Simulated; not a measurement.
# Si2Ge (singlet): correlated methods under varied settings at a displaced geometry (v1), part 2 of 2

Gaussian basis; the settings change from run to run. The steps go on from the part before.

### 8 BCCD(T) on RHF/def2-SVPD

File in.yaml:

```yaml
crystal:
  periodic: [false, false, false]
  atoms:
    - {symbol: Ge, position_ang: [-0.010095, -0.181008, 1.011791]}
    - {symbol: Si, position_ang: [-0.010928, 1.162102, -0.775503]}
    - {symbol: Si, position_ang: [0.037036, -0.693945, -1.841381]}
basis:
  gaussian: {orbitals: def2-SVPD}
magnetization: {spin_polarized: false}
correlation: {method: bccd_t, electrons: outside_noble_gas}
scf: {lower_state_search: off}
output: {forces: true}
```

Command:

```console
$ dft run in.yaml --threads 1 --pin off --events-out ev --progress --plain --max-ram 2393MiB
```

What it wrote:

```text
Functional definition: HF
  name "HF"
  cite "Fock, Z. Phys. 61, 126 (1930) doi:10.1007/BF01340294"
  parent pbe
  exchange = exact_x
  correlation = 0
these checks for a lower state are left out or cut short: starts, cluster_reference, orbital_swaps, neighbouring_geometries, increment
826 factors; integrals over basis functions are off by at most 6.8e-4 eV
mean field evaluation 1: about -72182.5913 eV, gradient 8.5e0 eV
mean field evaluation 2: about -72182.6002 eV, gradient 8.5e0 eV
mean field evaluation 4: about -72183.0936 eV, gradient 2.5e0 eV
mean field evaluation 8: about -72183.1529 eV, gradient 2.3e-1 eV
mean field -72183.15505083 eV, -2652.6820206183 hartree, gradient 1.0e-6 eV, S^2 0.000000; 0 other end points of the search recorded, 0 dependent functions left out; unrestricted orbitals would lower it
24 core orbitals not correlated: weight in the atoms' cores, before any rotation towards them, 1.000 or more for the frozen orbitals, at most 0.000 for the correlated occupied ones
reference -72183.15505083 eV, -2652.6820206183 hartree; 6, 6 occupied and 56, 56 virtual orbitals, 826 factors
second order -7.07672129 eV of doubles, -0.00000000 eV of singles
cycle   1  -7.31166514 eV  change   -2.3e-1 eV  update   1.2e-1
cycle   2  -7.64766231 eV  change   -3.4e-1 eV  update   4.5e-2
cycle   3  -7.73832679 eV  change   -9.1e-2 eV  update   3.0e-2
cycle   4  -7.73107609 eV  change    7.3e-3 eV  update   1.3e-2
cycle   5  -7.72365814 eV  change    7.4e-3 eV  update   8.3e-3
cycle   6  -7.72244224 eV  change    1.2e-3 eV  update   4.1e-3
cycle   7  -7.71994896 eV  change    2.5e-3 eV  update   2.0e-3
cycle   8  -7.71967960 eV  change    2.7e-4 eV  update   1.0e-3
cycle   9  -7.71993812 eV  change   -2.6e-4 eV  update   5.8e-4
cycle  10  -7.71982116 eV  change    1.2e-4 eV  update   3.1e-4
cycle  11  -7.71982641 eV  change   -5.3e-6 eV  update   2.0e-4
cycle  12  -7.71985231 eV  change   -2.6e-5 eV  update   1.1e-4
cycle  13  -7.71987562 eV  change   -2.3e-5 eV  update   6.2e-5
cycle  14  -7.71991747 eV  change   -4.2e-5 eV  update   2.8e-5
cycle  15  -7.71989928 eV  change    1.8e-5 eV  update   1.4e-5
cycle  16  -7.71989658 eV  change    2.7e-6 eV  update   5.9e-6
cycle  17  -7.71989578 eV  change    8.0e-7 eV  update   2.6e-6
cycle  18  -7.71989523 eV  change    5.5e-7 eV  update   1.2e-6
perturbative correction -0.66380688 eV, -0.0243944529 hartree
the calculation of the forces begins
mean field evaluation 16: about -72183.1443 eV, gradient 1.2e-1 eV
Total energy: -72191.53875294 eV, -2652.9901159881 hartree
Atom 0 at    -0.010095    -0.181008     1.011791 Å, force    -0.000895    -0.323070     0.512678 eV/Å
Atom 1 at    -0.010928     1.162102    -0.775503 Å, force    -0.024352     1.269361     0.090643 eV/Å
Atom 2 at     0.037036    -0.693945    -1.841381 Å, force     0.025247    -0.946292    -0.603321 eV/Å
Dipole moment:    -0.001960     0.049009     0.080529 e Å
Checks for a lower state left out: starts, cluster_reference, orbital_swaps, neighbouring_geometries, increment
```

Run time: 9.5 s. Hardware: 1 thread of Arm Neoverse V2, shared host; peak memory 0.32 GiB.

From the report: correlation -8.3837 eV; largest double amplitude 0.09.

### 9 CISD/6-31G

File in.yaml:

```yaml
crystal:
  periodic: [false, false, false]
  atoms:
    - {symbol: Ge, position_ang: [-0.010095, -0.181008, 1.011791]}
    - {symbol: Si, position_ang: [-0.010928, 1.162102, -0.775503]}
    - {symbol: Si, position_ang: [0.037036, -0.693945, -1.841381]}
basis:
  gaussian: {orbitals: 6-31G}
correlation: {active_space: {ras: {orbitals: [6, 0, 25], electrons: 12, max_holes: 2, max_particles: 2}, fixed_orbitals: true}}
output: {forces: true}
```

Same command.

What it wrote:

```text
Functional definition: HF
  name "HF"
  cite "Fock, Z. Phys. 61, 126 (1930) doi:10.1007/BF01340294"
  parent pbe
  exchange = exact_x
  correlation = 0
531 factors; integrals over basis functions are off by at most 1.8e-4 eV
mean field evaluation 1: about -72183.2101 eV, gradient 7.1e0 eV
mean field evaluation 2: about -72183.2167 eV, gradient 7.1e0 eV
mean field evaluation 4: about -72183.6032 eV, gradient 2.0e0 eV
mean field evaluation 8: about -72183.6553 eV, gradient 1.9e-1 eV
mean field -72183.65684482 eV, -2652.7004612073 hartree, gradient 4.4e-6 eV, S^2 0.000000; 0 other end points of the search recorded, 0 dependent functions left out
reference -72183.65684482 eV, -2652.7004612073 hartree; 30, 30 occupied and 25, 25 virtual orbitals, 531 factors
state -72187.89664410 eV, -2652.8562709570 hartree
the calculation of the forces begins
Total energy: -72187.89664410 eV, -2652.8562709570 hartree
Atom 0 at    -0.010095    -0.181008     1.011791 Å, force    -0.007208    -0.526056     1.269086 eV/Å
Atom 1 at    -0.010928     1.162102    -0.775503 Å, force    -0.043711     2.285490     0.153102 eV/Å
Atom 2 at     0.037036    -0.693945    -1.841381 Å, force     0.050919    -1.759434    -1.422187 eV/Å
Dipole moment:    -0.002374     0.023894     0.146363 e Å
```

It took 2.1 s on 1 thread of Arm Neoverse V2, shared host.

From the report: 17,153 determinants.

### 10 CISD/cc-pVDZ

File in.yaml:

```yaml
crystal:
  periodic: [false, false, false]
  atoms:
    - {symbol: Ge, position_ang: [-0.010095, -0.181008, 1.011791]}
    - {symbol: Si, position_ang: [-0.010928, 1.162102, -0.775503]}
    - {symbol: Si, position_ang: [0.037036, -0.693945, -1.841381]}
basis:
  gaussian: {orbitals: cc-pVDZ}
correlation: {active_space: {ras: {orbitals: [11, 0, 33], electrons: 22, max_holes: 2, max_particles: 2}, fixed_orbitals: true}}
```

Same command.

What it wrote:

```text
Functional definition: HF
  name "HF"
  cite "Fock, Z. Phys. 61, 126 (1930) doi:10.1007/BF01340294"
  parent pbe
  exchange = exact_x
  correlation = 0
699 factors; integrals over basis functions are off by at most 8.3e-4 eV
mean field evaluation 1: about -72193.7823 eV, gradient 8.6e0 eV
mean field evaluation 2: about -72193.9610 eV, gradient 8.6e0 eV
mean field evaluation 4: about -72194.4665 eV, gradient 2.3e0 eV
mean field evaluation 8: about -72194.5282 eV, gradient 2.0e-1 eV
mean field evaluation 16: about -72194.5299 eV, gradient 2.2e-6 eV
mean field -72194.52986847 eV, -2653.1000374563 hartree, gradient 2.2e-6 eV, S^2 0.000000; 0 other end points of the search recorded, 0 dependent functions left out
reference -72194.52986847 eV, -2653.1000374563 hartree; 30, 30 occupied and 33, 33 virtual orbitals, 699 factors
state -72201.44063648 eV, -2653.3540034964 hartree
Total energy: -72201.44063648 eV, -2653.3540034964 hartree
```

Wall time 4.3 s (1 thread of Arm Neoverse V2, shared host).

From the report: 97,164 determinants.

### 11 All runs side by side

 † marks a result that the program doubts.

| level | correlated | functions | energy (eV) | time |
| --- | --- | --- | --- | --- |
| BCCD/6-31G (on PBE0 orbitals) † | outside noble gas | 55 | -72188.2831 | 2.4 s |
| BCCD(T) on RHF/cc-pVDZ | outside noble gas | 63 | -72202.6348 | 2.3 s |
| CCSD(T) on RHF/6-31G* | outside noble gas | 73 | -72194.4671 | 2.4 s |
| CCSDT(Q) on RHF/STO-3G | outside noble gas | 36 | -71373.6995 | 1.1 s |
| CCSD(T) on RHF/cc-pVDZ (beside a point charge) | outside noble gas | 63 | -72202.8930 | 3.1 s |
| BCCD(T) on RHF/6-31G | valence | 55 | -72192.7537 | 3.2 s |
| BCCD(T) on RHF/def2-SVPD | outside noble gas | 86 | -72191.5388 | 9.5 s |
| CISD/6-31G | outside noble gas | 55 | -72187.8966 | 2.1 s |
| CISD/cc-pVDZ | valence | 63 | -72201.4406 | 4.3 s |

### 12 What came out

What follows sums up all 2 parts.

```
quantity                            value
    runs                                9
quickest    CCSDT(Q) on RHF/STO-3G, 1.1 s
 slowest  BCCD(T) on RHF/def2-SVPD, 9.5 s
```

What this shows: Total energies in different bases, with other cores or another treatment of relativity can't be set against each other. «valence» and «outside noble gas» are the program's key words; the logs give how many orbitals each freezes, and for Ga to Kr the 3d shell needn't follow the word's plain sense. BCCD(T) on RHF/def2-SVPD took 9 times as long as CCSDT(Q) on RHF/STO-3G; the jobs differ in more than the method.
